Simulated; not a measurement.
# TiCo3: properties of a relaxed candidate, part 2 of 2

The task, for TiCo3: see whether it has a gap, which orbitals make up the states near it and how charge is shared, tighten the relaxation and compute its phonons.

DFT PBE, scalar-relativistic, plane waves, PAW. The steps go on from the part before.

**4. Force constants and dispersion**

input.yaml reads:

```yaml
crystal:
  lattice:
    - [3.6040282447, 0.0, 0.0]
    - [0.0, 3.6040282447, 0.0]
    - [0.0, 0.0, 3.6040282447]
  atoms:
    - { symbol: Ti, position: [0.0, 0.0, 0.0], spin: -0.41 }
    - { symbol: Co, position: [0.0, 0.5, 0.5], spin: 1.18 }
    - { symbol: Co, position: [0.5, 0.0, 0.5], spin: 1.18 }
    - { symbol: Co, position: [0.5, 0.5, 0.0], spin: 1.18 }
basis:
  ecutwfc: 420
kpoints:
  mp_grid: { grid: [12, 12, 12] }
hamiltonian:
  xc: pbe
scf:
  occupations: { method: gaussian, width: 0.2 }
output:
  eigenvalues: true
  populations: true
magnetization:
  spin_polarized: true
phonons:
  method: dfpt
  eigenvectors: true
  qmesh: [2, 2, 2]
  temperatures: { t_max: 1000, t_step: 100 }
  qpath:
    path:
      - [[0.0, 0.0, 0.0], [0.0, 0.5, 0.0], [0.5, 0.5, 0.0], [0.0, 0.0, 0.0], [0.5, 0.5, 0.5], [0.0, 0.5, 0.0]]
      - [[0.5, 0.5, 0.5], [0.5, 0.5, 0.0]]
    npoints: 8
```

Run with:

```
$ dft run input.yaml --threads 1 --pin off --max-ram 2560MiB --backend cpu --events-out ev --progress --plain --runs-dir out
```

The program printed:

```text
Warning: RAYON_NUM_THREADS=1 ignored (pool sized by the plan → 1); use --threads N
Engine: dft, x86_64-unknown-linux-gnu
Pseudopotentials: kind: paw
Pseudopotential: Ti, paw, valence charge 12, recommended cutoff 420 eV (normal), Ti.paw
Pseudopotential: Co, paw, valence charge 17, recommended cutoff 420 eV (normal), Co.paw
Functional definition: PBE
  parameter kappa = 0.804
  parameter beta = 0.06672455060314922
  exchange = pbe_x(kappa = kappa, mu = beta*pi^2/3)
  correlation = pbe_c(beta = beta)
Crystal: 4 atoms, lattice volume = 46.813 Å³
Basis set: ecut = 420 eV, 925 PW (Γ), exchange–correlation on 50×50×50 points (8 copies of the dense FFT grid, shifted against one another)
Bands: 41, of which v1, the nominal top of the filled ones, is band 32 counted from 1 (31 counted from 0)
Symmetry: 48 space group operations
Space group: Pm-3m (ITA 221), of the structure as read, at distance tolerance 3.6e-5 Å
Magnetic group: BNS 221.92 (UNI 1594), of the structure as read, at distance tolerance 3.6e-5 Å
k-points: 84 of 1728
Non-local potential: Ti, projectors of the file, l = 0: 3, l = 1: 2, l = 2: 3, l = 3: 1
Non-local potential: Co, projectors of the file, l = 0: 3, l = 1: 2, l = 2: 3, l = 3: 1
PAW form: soft (Blöchl's): semilocal exchange-correlation on the pseudo side does not see the compensation charge
PAW one-centre angular grid: Ti, 590 points (default); XC on 64 Gauss nodes
PAW one-centre angular grid: Co, 590 points (default); XC on 64 Gauss nodes
Initial density: superposition of atomic densities (chi_scale 0.1, normalization cell)
Starting moments: Σ|m| = 3.95 μB on 4 of 4 sites
Initial wavefunctions: pseudopotential atomic-orbital guess
Functional: x = pbe(κ = 0.804, μ = 0.2195149727645171), c = pbe(β = 0.06672455060314922)
SCF 1 converged in 14 iterations: F = -17879.210475 eV  dr2 = 1.29e-8
a single point of the input's cell can leave the moments in the input for a lower state (scf.lower_state_search): this run first made a single point of its cell. This run's own SCFs start from the density of the state that the single point found, with the moments in the input. The single point stayed on the moments in the input.
Initial density: read from a saved state, or passed on in memory by an earlier SCF of this step, an earlier step, the calling program or the single point that the run made first
Stability of the state it starts from, as read at its close in the collinear treatment: not read negative (Ritz values of 1 − χ₀K, real part plus size of imaginary part, from 0.61 to 0.70, by its mixing steps under the symmetry group of the SCF that read it); its run was given moments
Starting moments: Σ|m| = 3.95 μB on 4 of 4 sites; this step starts from the density that it was given
iter 1 solved again at ethr=4.41e-9 eV; its pass at ethr=3.10e-3 eV (dr2=2.78e-6 eV) is discarded
SCF iter   1: F=—  HF=-17879.210475 eV  |F-HF|=—  |Δ(HF+E_count)|=         —  Δρ=1.07e-6 (↑1.07e-6 ↓4.27e-7)  dr2=5.71e-10  dr2_m=8.09e-11  M=2.612 μB ∫|m|=3.878 μB  β_m=0.65  ethr=4.41e-9  ⟨swp⟩=4.0  Hψ=45162  notcnv=0
preconditioner: auto → none  [metal: Δε(μ)=0.009 eV  Ē_g=5.421 eV  σ=0.200 eV  W_gap=0.03  n_scr=6 (ndim 8)  ℏωp=30.2 eV  f_vac=0.000  D(μ)=4.65/eV (n_scr^D=56)]
SCF iter   2: F=—  HF=-17879.210475 eV  |F-HF|=—  |Δ(HF+E_count)|=   3.26e-8  Δρ=1.41e-6 (↑1.41e-6 ↓5.84e-7)  dr2=9.85e-10  dr2_m=8.03e-11  M=2.612 μB ∫|m|=3.878 μB  β_m=0.30  ethr=1.00e-12  ⟨swp⟩=2.7  Hψ=13238  notcnv=0
SCF iter   3: F=—  HF=-17879.210475 eV  |F-HF|=—  |Δ(HF+E_count)|=  3.75e-10  Δρ=1.57e-7 (↑1.57e-7 ↓1.21e-7)  dr2=8.01e-12  dr2_m=4.91e-12  M=2.612 μB ∫|m|=3.878 μB  β_m=0.38  ethr=1.00e-12  ⟨swp⟩=2.7  Hψ=11997  notcnv=0
SCF iter   4: F=—  HF=-17879.210475 eV  |F-HF|=—  |Δ(HF+E_count)|=  1.09e-11  Δρ=1.41e-7 (↑7.70e-8 ↓1.41e-7)  dr2=4.88e-12  dr2_m=3.87e-12  M=2.612 μB ∫|m|=3.878 μB  β_m=0.69  ethr=1.00e-12  ⟨swp⟩=1.0  Hψ=6888  notcnv=0
SCF iter   5: F=—  HF=-17879.210475 eV  |F-HF|=—  |Δ(HF+E_count)|=  2.18e-11  Δρ=9.96e-8 (↑6.85e-8 ↓9.96e-8)  dr2=2.01e-12  dr2_m=2.54e-12  M=2.612 μB ∫|m|=3.878 μB  β_m=0.68  ethr=1.00e-12  ⟨swp⟩=1.0  Hψ=6888  notcnv=0
SCF iter   6: F=—  HF=-17879.210475 eV  |F-HF|=—  |Δ(HF+E_count)|=    0.00e0  Δρ=5.60e-8 (↑5.00e-8 ↓5.60e-8)  dr2=3.48e-13  dr2_m=9.42e-13  M=2.612 μB ∫|m|=3.878 μB  β_m=0.65  ethr=1.00e-12  ⟨swp⟩=1.0  Hψ=6888  notcnv=0
SCF iter   7: F=-17879.210475 eV  HF=-17879.210475 eV  |F-HF|=3.64e-12  |Δ(HF+E_count)|=  7.28e-12  Δρ=9.26e-8 (↑1.86e-8 ↓9.26e-8)  dr2=5.03e-12  dr2_m=7.05e-13  M=2.612 μB ∫|m|=3.878 μB  ethr=1.00e-12  ⟨swp⟩=3.0  Hψ=22337  notcnv=0
SCF 2 converged in 7 iterations: F = -17879.210475 eV  dr2 = 5.03e-12
iter 1 solved again at ethr=7.67e-9 eV; its pass at ethr=3.10e-3 eV (dr2=4.84e-6 eV) is discarded
SCF iter   1: F=—  HF=-17879.210475 eV  |F-HF|=—  |Δ(HF+E_count)|=         —  Δρ=6.77e-7 (↑6.77e-7 ↓5.70e-7)  dr2=7.06e-10  dr2_m=4.86e-12  M=2.612 μB ∫|m|=3.878 μB  β_m=0.30  ethr=7.67e-9  ⟨swp⟩=4.0  Hψ=44920  notcnv=0
preconditioner: auto → Kerker (q_TF=auto, 2.867 Å⁻¹)  [metal: Δε(μ)=0.009 eV  Ē_g=5.421 eV  σ=0.200 eV  W_gap=0.03  n_scr=18 (ndim 8)  ℏωp=30.2 eV  f_vac=0.000  D(μ)=4.65/eV (n_scr^D=56)]
spin=Collinear: Kerker preconditioning applied to the charge; magnetization (m = ρ↑ − ρ↓) channel mixes plain (no charge-response kernel on spin).
SCF iter   2: F=—  HF=-17879.210475 eV  |F-HF|=—  |Δ(HF+E_count)|=   1.70e-8  Δρ=1.06e-6 (↑9.36e-7 ↓1.06e-6)  dr2=1.57e-9  dr2_m=3.03e-12  M=2.612 μB ∫|m|=3.878 μB  β_m=0.30  ethr=1.12e-12  ⟨swp⟩=2.4  Hψ=12701  notcnv=0
SCF iter   3: F=—  HF=-17879.210475 eV  |F-HF|=—  |Δ(HF+E_count)|=  1.06e-10  Δρ=3.38e-7 (↑3.32e-7 ↓3.38e-7)  dr2=1.84e-10  dr2_m=5.14e-13  M=2.612 μB ∫|m|=3.878 μB  β_m=0.49  ethr=1.12e-12  ⟨swp⟩=1.0  Hψ=6888  notcnv=0
SCF iter   4: F=—  HF=-17879.210475 eV  |F-HF|=—  |Δ(HF+E_count)|=  7.28e-12  Δρ=1.58e-7 (↑1.58e-7 ↓1.30e-7)  dr2=3.33e-11  dr2_m=4.73e-13  M=2.612 μB ∫|m|=3.878 μB  β_m=0.53  ethr=1.00e-12  ⟨swp⟩=1.0  Hψ=6888  notcnv=0
SCF iter   5: F=-17879.210475 eV  HF=-17879.210475 eV  |F-HF|=0.00e0  |Δ(HF+E_count)|=  7.28e-12  Δρ=6.82e-8 (↑6.82e-8 ↓4.26e-8)  dr2=4.90e-12  dr2_m=3.29e-13  M=2.612 μB ∫|m|=3.878 μB  ethr=1.00e-12  ⟨swp⟩=1.1  Hψ=14697  notcnv=0
SCF 3 converged in 5 iterations: F = -17879.210475 eV  dr2 = 4.90e-12
phonons: the bands overlap, so this run is a metal and interpolates without the dipole-dipole term. If the crystal is really an insulator or semiconductor, its LO-TO splitting is missing
NSCF: frozen V_eff on 84 k-points
WARN: eigensolver did not converge (σ=↑ k=0): 1 band(s) unlocked after 20 sweeps at ethr=1.95e-12 eV (storage-precision floor; scheduled 1.00e-12 eV) (lowest unlocked band 40, counted from 0; max residual 6.43e-6 eV among the unlocked bands, 6.43e-6 eV over every band; other slots of this pass that fall short are told together in one closing line; warning suppressed until the next SCF loop or pass starts)
WARN: eigensolver did not converge in 7 slots of this pass, the one above among them; of largest residual over every band (σ=↑ k=3): 1 band(s) unlocked (lowest unlocked band 40, counted from 0; max residual 2.37e-4 eV among the unlocked bands, 2.37e-4 eV over every band); of lowest unlocked band (σ=↑ k=0): band 40
NSCF: frozen V_eff on 343 k-points
DFPT response loops at q = (0, 0, 0) (fractional): preconditioner auto → Kerker (q_TF=auto, 2.867 Å⁻¹) (partly filled bands, converged f_vac=0.000); β = 1.00, the filter's whole step (`scf.mixing.beta` (0.30) is not read by the response loops under this deck's `scf.mixing.preconditioner`; to damp them name `kerker` or `kerker_dos`, under which they read `scf.mixing.beta`, and type it under 1.00, their step now; both keys bind the ground state too); Broyden in place of MSR1
the response loops of the zone centre start from zero, take more passes and end by a threshold: the memory limit or budget leaves too little room for the subspace of the ground state's own states beside the solves, or none could be made (phonons.method)
NSCF: frozen V_eff on 686 k-points
DFPT response loops at q = (0, 0, -0.5) (fractional): mixed as the last ones told, above
phonons.qmesh, q = [0.0000, 0.0000, -0.5000]: its response loops start from zero, take more passes and end by a threshold: the memory limit or budget leaves too little room for the subspace of the ground state's own states beside the solves, or none could be made (phonons.method)
```

Run time: 31 min. Hardware: 1 thread of Intel Xeon Platinum 8488C (Sapphire Rapids), shared host.

Time ran out before the run ended; nothing from it is used below.

**5. Phonons at the zone centre**

input.yaml: that of step 4 with these lines changed.

```diff
@@ -26,8 +26 @@
   eigenvectors: true
-  qmesh: [2, 2, 2]
-  temperatures: { t_max: 1000, t_step: 100 }
-  qpath:
-    path:
-      - [[0.0, 0.0, 0.0], [0.0, 0.5, 0.0], [0.5, 0.5, 0.0], [0.0, 0.0, 0.0], [0.5, 0.5, 0.5], [0.0, 0.5, 0.0]]
-      - [[0.5, 0.5, 0.5], [0.5, 0.5, 0.0]]
-    npoints: 8
```

Run with:

```
$ dft run input.yaml --threads 1 --pin off --max-ram 2560MiB --backend cpu --events-out ev --progress --plain --runs-dir out
```

The program printed:

```text
Warning: RAYON_NUM_THREADS=1 ignored (pool sized by the plan → 1); use --threads N
zone centre: on kpoints.mp_grid the ground state, and the responses unless they are solved on pairs of k-points, stand on 343 of the mesh's 1728 k-points, reduced under 8 symmetry operations, with k and −k counted as one. Each operation leaves every solved displacement unchanged or reverses it
[... 9 set-up lines as earlier in the session ...]
Crystal: 4 atoms, lattice volume = 46.813 Å³
Basis set: ecut = 420 eV, 925 PW (Γ), exchange–correlation on 50×50×50 points (8 copies of the dense FFT grid, shifted against one another)
Bands: 41, of which v1, the nominal top of the filled ones, is band 32 counted from 1 (31 counted from 0)
[... 2 set-up lines as earlier in the session ...]
Magnetic group: BNS 221.92 (UNI 1594), of the structure as read, at distance tolerance 3.6e-5 Å
k-points: 84 of 1728
[... 6 set-up lines as earlier in the session ...]
Starting moments: Σ|m| = 3.95 μB on 4 of 4 sites
[... 2 set-up lines as earlier in the session ...]
SCF 1 converged in 14 iterations: F = -17879.210475 eV  dr2 = 1.29e-8
a single point of the input's cell can leave the moments in the input for a lower state (scf.lower_state_search): this run first made a single point of its cell. This run's own SCFs start from the density of the state that the single point found, with the moments in the input. The single point stayed on the moments in the input.
k-points: 343 of 1728 (irreducible under 8 space group operations)
[... 1 set-up line as earlier in the session ...]
Stability of the state it starts from, as read at its close in the collinear treatment: not read negative (Ritz values of 1 − χ₀K, real part plus size of imaginary part, from 0.61 to 0.70, by its mixing steps under the symmetry group of the SCF that read it); its run was given moments
Starting moments: Σ|m| = 3.95 μB on 4 of 4 sites; this step starts from the density that it was given
iter 1 solved again at ethr=4.45e-9 eV; its pass at ethr=3.10e-3 eV (dr2=2.80e-6 eV) is discarded
SCF iter   1: F=—  HF=-17879.210475 eV  |F-HF|=—  |Δ(HF+E_count)|=         —  Δρ=1.02e-6 (↑1.02e-6 ↓5.70e-7)  dr2=7.72e-10  dr2_m=3.83e-11  M=2.612 μB ∫|m|=3.878 μB  β_m=0.65  ethr=4.45e-9  ⟨swp⟩=4.0  Hψ=183640  notcnv=0
preconditioner: auto → none  [metal: Δε(μ)=0.009 eV  Ē_g=5.421 eV  σ=0.200 eV  W_gap=0.03  n_scr=6 (ndim 8)  ℏωp=30.2 eV  f_vac=0.000  D(μ)=4.65/eV (n_scr^D=56)]
SCF iter   2: F=—  HF=-17879.210475 eV  |F-HF|=—  |Δ(HF+E_count)|=   2.39e-8  Δρ=1.61e-6 (↑1.61e-6 ↓7.48e-7)  dr2=1.43e-9  dr2_m=8.60e-11  M=2.612 μB ∫|m|=3.878 μB  β_m=0.30  ethr=1.23e-12  ⟨swp⟩=2.4  Hψ=52405  notcnv=0
SCF iter   3: F=—  HF=-17879.210475 eV  |F-HF|=—  |Δ(HF+E_count)|=  4.69e-10  Δρ=1.83e-7 (↑1.83e-7 ↓9.62e-8)  dr2=1.02e-11  dr2_m=3.99e-12  M=2.612 μB ∫|m|=3.878 μB  β_m=0.43  ethr=1.23e-12  ⟨swp⟩=2.8  Hψ=50674  notcnv=0
SCF iter   4: F=—  HF=-17879.210475 eV  |F-HF|=—  |Δ(HF+E_count)|=    0.00e0  Δρ=1.18e-7 (↑4.49e-8 ↓1.18e-7)  dr2=5.72e-12  dr2_m=1.47e-12  M=2.612 μB ∫|m|=3.878 μB  β_m=0.70  ethr=1.00e-12  ⟨swp⟩=1.0  Hψ=28126  notcnv=0
SCF iter   5: F=—  HF=-17879.210475 eV  |F-HF|=—  |Δ(HF+E_count)|=  1.82e-11  Δρ=4.62e-8 (↑1.74e-8 ↓4.62e-8)  dr2=4.50e-13  dr2_m=3.98e-13  M=2.612 μB ∫|m|=3.878 μB  β_m=0.84  ethr=1.00e-12  ⟨swp⟩=1.0  Hψ=28126  notcnv=0
SCF iter   6: F=-17879.210475 eV  HF=-17879.210475 eV  |F-HF|=3.64e-12  |Δ(HF+E_count)|=    0.00e0  Δρ=8.51e-8 (↑4.17e-8 ↓8.51e-8)  dr2=6.75e-12  dr2_m=2.23e-13  M=2.612 μB ∫|m|=3.878 μB  ethr=1.00e-12  ⟨swp⟩=3.6  Hψ=97677  notcnv=0
SCF 2 converged in 6 iterations: F = -17879.210475 eV  dr2 = 6.75e-12
DFPT response loops at Γ: preconditioner auto → Kerker (q_TF=auto, 2.867 Å⁻¹) (partly filled bands, converged f_vac=0.000); β = 1.00, the filter's whole step (`scf.mixing.beta` (0.30) is not read by the response loops under this deck's `scf.mixing.preconditioner`; to damp them name `kerker` or `kerker_dos`, under which they read `scf.mixing.beta`, and type it under 1.00, their step now; both keys bind the ground state too); Broyden in place of MSR1
the run's response loops start from zero, take more passes and end by a threshold: the memory limit or budget leaves too little room for the subspace of the ground state's own states beside the solves, or none could be made (phonons.method)
```

Wall time 11 min (1 thread of Intel Xeon Platinum 8488C (Sapphire Rapids), shared host).

Time ran out before the run ended; nothing from it is used below.

**6. What came out**

The summary covers parts 1 to 2.

| quantity | value |
| --- | --- |
| gap | none (metal) |
| states at the Fermi level | 4.61 per eV per cell |
| Bader charges | Ti +1.28, Co -0.43 e |

In words: It comes out metallic. Of the projected weight within 0.25 eV of the Fermi level, the largest part is Co 3d (88 %). Bader charges go up to 1.3 e. Other magnetic orders were not searched.
